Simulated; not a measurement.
Runs of the program on TiTc. It takes space group Pm-3m (No. 221, cubic). The conventional cell has a = 3.110 Å, b = 3.110 Å, c = 3.110 Å, α = 90.00°, β = 90.00°, γ = 90.00°. Around Tc (site symmetry m-3m) lie 8 Ti at 2.69 Å. Around Ti (site symmetry m-3m) lie 8 Tc at 2.69 Å.

| task | level | cell | smearing | gap on the mesh (eV) | pressure (GPa) | relaxed volume (Å³/atom) |
| --- | --- | --- | --- | --- | --- | --- |
| single point | LDA | as given | gaussian 0.02 eV | none | (b) | - |
| relaxation of cell and atoms | LDA | relaxed | fermi-dirac 0.05 eV | none | 0.0 | 14.09 |
| density of states | PBEsol | as given | fermi-dirac 0.02 eV | none | -8.2 | - |
| relaxation of cell and atoms | BLYP | relaxed | fermi-dirac 0.05 eV | none | 0.0 | 15.50 |
| relaxation of cell and atoms | r2SCAN | relaxed | fermi-dirac 0.05 eV | none | 0.0 | 14.76 |
| relaxation of cell and atoms | PBEsol | relaxed | fermi-dirac 0.05 eV | none | 0.0 | 14.44 |
| single point | PBEsol | as given | gaussian 0.02 eV | none | (a) | - |

Alike in all rows: potentials or basis built-in PAW earlier set; no spin polarisation; k mesh 9 × 9 × 9; cutoff (eV) 500.

**Question.** Estimate the missing entries.

**Answer.** (a) -8.1; (b) -13.5.

Caveats: the PAW data sets come from PBE, with cores solved anew for the run's functional, which leaves a small shift of forces and pressure; the plane-wave basis is chosen anew once the cell has moved, so the energies of steps on either side of that aren't comparable (some runs); the density of states is complete only up to the lowest level of the last band computed (some runs); the potentials were made for another functional, which shifts forces and pressure (some runs).

A k mesh can miss the band edges, and the runs leave out spin-orbit coupling on Tc.

A gap of «none» marks a metal or a gap under the smearing width.

Not every run made on this cell is shown here.

Time and hardware: 7 timed runs behind this (inputs of 2 atoms) took 1.5 to 8.3 s of wall time each (median 6 s), on 1 to 2 threads of Intel Xeon at 2.3 GHz or Intel Xeon at 2.7 GHz. Of these: PBEsol single point, 1.5 s on one thread; LDA single point, 1.5 s on one thread; PBEsol cell relaxation, 6 s on 2 threads; BLYP cell relaxation, 7.2 s on 2 threads; LDA cell relaxation, 8.1 s on 2 threads; r2SCAN cell relaxation, 8.3 s on 2 threads. The times give a sense of scale, and aren't a controlled comparison. The hosts were shared, so the times are rough. The program was a development build.
